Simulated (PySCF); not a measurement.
# ZnSi (triplet) at other levels of theory

Starting from one script, swap the method and compare what comes out for ZnSi (triplet).

The runs use PySCF 2.14.0; method and basis as typed in the scripts.

## Step 1: The system as given

ZnSi (triplet): 2 atoms, charge 0, spin multiplicity 3.

Bond lengths: Zn1–Si2 2.305 Å.

## Step 2: The run that the others are compared with

input.py

```python
from pyscf import gto, dft
from pyscf.prop.polarizability import uhf as pol

mol = gto.M(
    atom='Zn 0 0 0; Si 0 0 2.305',
    basis='x2c-svpall',
    charge=0,
    spin=2,
    verbose=4,
)
mf = dft.UKS(mol, xc='pw91')
mf = mf.sfx2c1e()
mf.kernel()
print('polarizability (a.u.)')
print(pol.Polarizability(mf).polarizability().round(4))
mf.dip_moment()
print('orbital energies (hartree):', [e[max(0, n-3):n+3].round(4) for e, n in zip(mf.mo_energy, mol.nelec)])
```

Command:

```console
python input.py
```

Standard output:

```text
PySCF version 2.14.0

[INPUT] verbose = 4
[INPUT] num. atoms = 2
[INPUT] num. electrons = 44
[INPUT] charge = 0
[INPUT] spin (= nelec alpha-beta = 2S) = 2
[INPUT] symmetry False subgroup None
[INPUT] Mole.unit = angstrom
[INPUT] Symbol           X                Y                Z      unit          X                Y                Z       unit  Magmom
[INPUT]  1 Zn     0.000000000000   0.000000000000   0.000000000000 AA    0.000000000000   0.000000000000   0.000000000000 Bohr   0.0
[INPUT]  2 Si     0.000000000000   0.000000000000   2.305000000000 AA    0.000000000000   0.000000000000   4.355818717122 Bohr   0.0

nuclear repulsion = 96.4227455906291
number of shells = 7
number of NR pGTOs = 114
number of NR cGTOs = 54
basis = x2c-svpall
ecp = {}

******** <class 'pyscf.x2c.sfx2c1e.sfX2C1eUKS'> ********
method = sfX2C1eUKS
initial guess = minao
damping factor = 0
level_shift factor = 0
DIIS = <class 'pyscf.scf.diis.CDIIS'>
diis_start_cycle = 1
diis_space = 8
diis_damp = 0
SCF conv_tol = 1e-09
SCF conv_tol_grad = None
SCF max_cycles = 50
direct_scf = True
direct_scf_tol = 1e-13
number electrons alpha = 23  beta = 21
XC library pyscf.dft.libxc version 7.0.0
    S. Lehtola, C. Steigemann, M. J.T. Oliveira, and M. A.L. Marques.,  SoftwareX 7, 1–5 (2018)
XC functionals = pw91
    J. P. Perdew. In P. Ziesche and H. Eschrig, editors, Proceedings of the 75. WE-Heraeus-Seminar and 21st Annual International Symposium on Electronic Structure of Solids, 11. Berlin, 1991. Akademie Verlag.
    J. P. Perdew, J. A. Chevary, S. H. Vosko, K. A. Jackson, M. R. Pederson, D. J. Singh, and C. Fiolhais.,  Phys. Rev. B 46, 6671 (1992)
    J. P. Perdew, J. A. Chevary, S. H. Vosko, K. A. Jackson, M. R. Pederson, D. J. Singh, and C. Fiolhais.,  Phys. Rev. B 48, 4978 (1993)
    J. P. Perdew. In P. Ziesche and H. Eschrig, editors, Proceedings of the 75. WE-Heraeus-Seminar and 21st Annual International Symposium on Electronic Structure of Solids, 11. Berlin, 1991. Akademie Verlag.
    J. P. Perdew, J. A. Chevary, S. H. Vosko, K. A. Jackson, M. R. Pederson, D. J. Singh, and C. Fiolhais.,  Phys. Rev. B 46, 6671 (1992)
    J. P. Perdew, J. A. Chevary, S. H. Vosko, K. A. Jackson, M. R. Pederson, D. J. Singh, and C. Fiolhais.,  Phys. Rev. B 48, 4978 (1993)
radial grids:
    Treutler-Ahlrichs [JCP 102, 346 (1995); DOI:10.1063/1.469408] (M4) radial grids

becke partition: Becke, JCP 88, 2547 (1988); DOI:10.1063/1.454033
pruning grids: <function nwchem_prune>
grids dens level: 3
symmetrized grids: False
atomic radii adjust function: <function treutler_atomic_radii_adjust>
small_rho_cutoff = 0

******** <class 'pyscf.x2c.sfx2c1e.SpinFreeX2CHelper'> ********
approx = 1e
xuncontract = 1
Set gradient conv threshold to 3.16228e-05
tot grids = 39824
init E= -2085.71004033466
[... the frontier-level lines of each cycle are left out ...]

cycle= 1 E= -2085.46951293748  delta_E= 0.241  |g|= 0.829  |ddm|= 1.26
cycle= 2 E= -2084.67102924387  delta_E= 0.798  |g|= 1.44  |ddm|=    2
cycle= 3 E= -2085.55651701425  delta_E= -0.885  |g|= 0.283  |ddm|= 2.12
cycle= 4 E= -2085.64400941927  delta_E= -0.0875  |g|= 0.123  |ddm|= 0.998
cycle= 5 E= -2085.66130629671  delta_E= -0.0173  |g|= 0.0289  |ddm|= 0.245
cycle= 6 E= -2085.66184783687  delta_E= -0.000542  |g|= 0.00836  |ddm|= 0.0603
cycle= 7 E= -2085.66188645481  delta_E= -3.86e-05  |g|= 0.0025  |ddm|= 0.0151
cycle= 8 E= -2085.66189443413  delta_E= -7.98e-06  |g|= 0.000472  |ddm|= 0.00629
cycle= 9 E= -2085.66189495904  delta_E= -5.25e-07  |g|= 0.000156  |ddm|= 0.00233
cycle= 10 E= -2085.66189503669  delta_E= -7.76e-08  |g|= 5.46e-05  |ddm|= 0.000994
cycle= 11 E= -2085.66189504623  delta_E= -9.54e-09  |g|= 1.02e-05  |ddm|= 0.000428
cycle= 12 E= -2085.66189504649  delta_E= -2.6e-10  |g|= 9.44e-07  |ddm|= 6.83e-05
Extra cycle  E= -2085.66189504649  delta_E= 9.09e-13  |g|= 1.58e-06  |ddm|= 5.31e-06
converged SCF energy = -2085.66189504649  <S^2> = 2.0112515  2S+1 = 3.0074917
polarizability (a.u.)
Isotropic polarizability 60.3204844402
Polarizability anisotropy 56.0132982882
[[41.6494  0.      0.    ]
 [ 0.     41.6494  0.    ]
 [ 0.      0.     97.6627]]
Dipole moment(X, Y, Z, Debye):  0.00000, -0.00000, -2.23473
orbital energies (hartree): [array([-0.2508, -0.1598, -0.1598, -0.1276,  0.0058,  0.0058]), array([-0.4274, -0.3623, -0.2334, -0.1154, -0.1006, -0.1006])]
```

It took 10 s on 1 thread, shared host.

It gives: E(SCF) = -2085.661895 Eh, 12 cycles, ⟨S²⟩ = 2.011, μ = 2.23 D, α(xx, yy, zz) = 41.6, 41.6, 97.7 bohr³.

The bond length is a typed value, not an optimised one. The triplet is typed in the script; nothing here shows that it is the ground state.

## Step 3: Tpssh

Run 1 changes functional: pw91 → tpssh.

input.py, as its differences from that of step 2:

```diff
@@ -10,3 +10,3 @@
 )
-mf = dft.UKS(mol, xc='pw91')
+mf = dft.UKS(mol, xc='tpssh')
 mf = mf.sfx2c1e()
```

Command:

```console
python input.py
```

Standard output:

```text
PySCF version 2.14.0

[INPUT] verbose = 4
[INPUT] num. atoms = 2
[INPUT] num. electrons = 44
[INPUT] charge = 0
[INPUT] spin (= nelec alpha-beta = 2S) = 2
[INPUT] symmetry False subgroup None
[INPUT] Mole.unit = angstrom
[INPUT] Symbol           X                Y                Z      unit          X                Y                Z       unit  Magmom
[INPUT]  1 Zn     0.000000000000   0.000000000000   0.000000000000 AA    0.000000000000   0.000000000000   0.000000000000 Bohr   0.0
[INPUT]  2 Si     0.000000000000   0.000000000000   2.305000000000 AA    0.000000000000   0.000000000000   4.355818717122 Bohr   0.0

nuclear repulsion = 96.4227455906291
number of shells = 7
number of NR pGTOs = 114
number of NR cGTOs = 54
basis = x2c-svpall
ecp = {}

******** <class 'pyscf.x2c.sfx2c1e.sfX2C1eUKS'> ********
method = sfX2C1eUKS
initial guess = minao
damping factor = 0
level_shift factor = 0
DIIS = <class 'pyscf.scf.diis.CDIIS'>
diis_start_cycle = 1
diis_space = 8
diis_damp = 0
SCF conv_tol = 1e-09
SCF conv_tol_grad = None
SCF max_cycles = 50
direct_scf = True
direct_scf_tol = 1e-13
number electrons alpha = 23  beta = 21
XC library pyscf.dft.libxc version 7.0.0
    S. Lehtola, C. Steigemann, M. J.T. Oliveira, and M. A.L. Marques.,  SoftwareX 7, 1–5 (2018)
XC functionals = tpssh
    V. N. Staroverov, G. E. Scuseria, J. Tao, and J. P. Perdew.,  J. Chem. Phys. 119, 12129 (2003)
radial grids:
    Treutler-Ahlrichs [JCP 102, 346 (1995); DOI:10.1063/1.469408] (M4) radial grids

becke partition: Becke, JCP 88, 2547 (1988); DOI:10.1063/1.454033
pruning grids: <function nwchem_prune>
grids dens level: 3
symmetrized grids: False
atomic radii adjust function: <function treutler_atomic_radii_adjust>
small_rho_cutoff = 0

******** <class 'pyscf.x2c.sfx2c1e.SpinFreeX2CHelper'> ********
approx = 1e
xuncontract = 1
Set gradient conv threshold to 3.16228e-05
tot grids = 39824
init E= -2085.53463296299
[... the frontier-level lines of each cycle are left out ...]

cycle= 1 E= -2085.3685935716  delta_E= 0.166  |g|= 0.659  |ddm|= 1.23
cycle= 2 E= -2085.03015743422  delta_E= 0.338  |g|= 1.07  |ddm|= 1.53
cycle= 3 E= -2085.47430089791  delta_E= -0.444  |g|= 0.123  |ddm|= 1.35
cycle= 4 E= -2085.4869795486  delta_E= -0.0127  |g|= 0.0728  |ddm|= 0.487
cycle= 5 E= -2085.49317657562  delta_E= -0.0062  |g|= 0.00823  |ddm|= 0.158
cycle= 6 E= -2085.49323367444  delta_E= -5.71e-05  |g|= 0.00255  |ddm|= 0.0186
cycle= 7 E= -2085.49324374653  delta_E= -1.01e-05  |g|= 0.000851  |ddm|= 0.00857
cycle= 8 E= -2085.49324769449  delta_E= -3.95e-06  |g|= 0.000423  |ddm|= 0.00592
cycle= 9 E= -2085.49324968361  delta_E= -1.99e-06  |g|= 0.00022  |ddm|= 0.00569
cycle= 10 E= -2085.49325019157  delta_E= -5.08e-07  |g|= 0.000123  |ddm|= 0.00395
cycle= 11 E= -2085.49325022094  delta_E= -2.94e-08  |g|= 4.36e-05  |ddm|= 0.000743
cycle= 12 E= -2085.49325022272  delta_E= -1.78e-09  |g|= 4.25e-06  |ddm|= 0.00016
cycle= 13 E= -2085.49325022278  delta_E= -6.55e-11  |g|= 6.67e-07  |ddm|= 4.24e-05
Extra cycle  E= -2085.49325022278  delta_E= 9.09e-13  |g|= 6.65e-07  |ddm|= 2.84e-06
converged SCF energy = -2085.49325022278  <S^2> = 2.0152783  2S+1 = 3.0101683
polarizability (a.u.)
Isotropic polarizability 62.6713404429
Polarizability anisotropy 60.8752740702
[[ 42.3796   0.       0.    ]
 [  0.      42.3796  -0.    ]
 [  0.      -0.     103.2549]]
Dipole moment(X, Y, Z, Debye):  0.00000, -0.00000, -2.64573
orbital energies (hartree): [array([-0.2597, -0.1768, -0.1768, -0.1124,  0.023 ,  0.023 ]), array([-0.4654, -0.3786, -0.2396, -0.1025, -0.0839, -0.0839])]
```

Run time: 27 s. Hardware: 1 thread, shared host.

Result: E(SCF) = -2085.493250 Eh, 13 cycles, ⟨S²⟩ = 2.015, μ = 2.65 D, α(xx, yy, zz) = 42.4, 42.4, 103.3 bohr³.

## Step 4: Mn15

Run 2 changes functional: pw91 → mn15.

input.py, as its differences from that of step 2:

```diff
@@ -10,3 +10,3 @@
 )
-mf = dft.UKS(mol, xc='pw91')
+mf = dft.UKS(mol, xc='mn15')
 mf = mf.sfx2c1e()
```

Command:

```console
python input.py
```

Standard output:

```text
PySCF version 2.14.0

[INPUT] verbose = 4
[INPUT] num. atoms = 2
[INPUT] num. electrons = 44
[INPUT] charge = 0
[INPUT] spin (= nelec alpha-beta = 2S) = 2
[INPUT] symmetry False subgroup None
[INPUT] Mole.unit = angstrom
[INPUT] Symbol           X                Y                Z      unit          X                Y                Z       unit  Magmom
[INPUT]  1 Zn     0.000000000000   0.000000000000   0.000000000000 AA    0.000000000000   0.000000000000   0.000000000000 Bohr   0.0
[INPUT]  2 Si     0.000000000000   0.000000000000   2.305000000000 AA    0.000000000000   0.000000000000   4.355818717122 Bohr   0.0

nuclear repulsion = 96.4227455906291
number of shells = 7
number of NR pGTOs = 114
number of NR cGTOs = 54
basis = x2c-svpall
ecp = {}

******** <class 'pyscf.x2c.sfx2c1e.sfX2C1eUKS'> ********
method = sfX2C1eUKS
initial guess = minao
damping factor = 0
level_shift factor = 0
DIIS = <class 'pyscf.scf.diis.CDIIS'>
diis_start_cycle = 1
diis_space = 8
diis_damp = 0
SCF conv_tol = 1e-09
SCF conv_tol_grad = None
SCF max_cycles = 50
direct_scf = True
direct_scf_tol = 1e-13
number electrons alpha = 23  beta = 21
XC library pyscf.dft.libxc version 7.0.0
    S. Lehtola, C. Steigemann, M. J.T. Oliveira, and M. A.L. Marques.,  SoftwareX 7, 1–5 (2018)
XC functionals = mn15
    H. S. Yu, X. He, S. L. Li, and D. G. Truhlar.,  Chem. Sci. 7, 5032-5051 (2016)
    H. S. Yu, X. He, S. L. Li, and D. G. Truhlar.,  Chem. Sci. 7, 5032-5051 (2016)
radial grids:
    Treutler-Ahlrichs [JCP 102, 346 (1995); DOI:10.1063/1.469408] (M4) radial grids

becke partition: Becke, JCP 88, 2547 (1988); DOI:10.1063/1.454033
pruning grids: <function nwchem_prune>
grids dens level: 3
symmetrized grids: False
atomic radii adjust function: <function treutler_atomic_radii_adjust>
small_rho_cutoff = 0

******** <class 'pyscf.x2c.sfx2c1e.SpinFreeX2CHelper'> ********
approx = 1e
xuncontract = 1
Set gradient conv threshold to 3.16228e-05
tot grids = 39824
init E= -2086.55977896385
[... the frontier-level lines of each cycle are left out ...]

cycle= 1 E= -2086.44950657887  delta_E= 0.11  |g|= 0.509  |ddm|= 1.19
cycle= 2 E= -2086.37638267426  delta_E= 0.0731  |g|= 0.709  |ddm|= 0.878
cycle= 3 E= -2086.51876399842  delta_E= -0.142  |g|= 0.0265  |ddm|= 0.531
cycle= 4 E= -2086.51938412121  delta_E= -0.00062  |g|= 0.0156  |ddm|= 0.0973
cycle= 5 E= -2086.51971285209  delta_E= -0.000329  |g|= 0.00422  |ddm|= 0.0399
cycle= 6 E= -2086.5198071523  delta_E= -9.43e-05  |g|= 0.00215  |ddm|= 0.0245
cycle= 7 E= -2086.51985336451  delta_E= -4.62e-05  |g|= 0.000957  |ddm|= 0.0237
cycle= 8 E= -2086.51986227539  delta_E= -8.91e-06  |g|= 0.000345  |ddm|= 0.0131
cycle= 9 E= -2086.51986266758  delta_E= -3.92e-07  |g|= 0.000157  |ddm|= 0.00239
cycle= 10 E= -2086.51986272757  delta_E= -6e-08  |g|= 3.72e-05  |ddm|= 0.000886
cycle= 11 E= -2086.51986273108  delta_E= -3.51e-09  |g|= 1.23e-05  |ddm|= 0.000174
cycle= 12 E= -2086.51986273146  delta_E= -3.85e-10  |g|= 1.78e-06  |ddm|= 7.7e-05
Extra cycle  E= -2086.51986273147  delta_E= -8.64e-12  |g|= 1.32e-06  |ddm|= 7.51e-06
converged SCF energy = -2086.51986273147  <S^2> = 2.0461473  2S+1 = 3.0306087
polarizability (a.u.)
Isotropic polarizability 61.6970322918
Polarizability anisotropy 62.3601368698
[[ 40.9103   0.       0.    ]
 [  0.      40.9103  -0.    ]
 [  0.      -0.     103.2705]]
Dipole moment(X, Y, Z, Debye):  0.00000, -0.00000, -1.96218
orbital energies (hartree): [array([-0.2911, -0.2067, -0.2067, -0.0868,  0.0558,  0.0558]), array([-0.5699, -0.4215, -0.2711, -0.0632, -0.0475, -0.0475])]
```

Run time: 27 s. Hardware: 1 thread, shared host.

This run: E(SCF) = -2086.519863 Eh, 12 cycles, ⟨S²⟩ = 2.046, μ = 1.96 D, α(xx, yy, zz) = 40.9, 40.9, 103.3 bohr³.

(Part 1 of 2 ends here.)
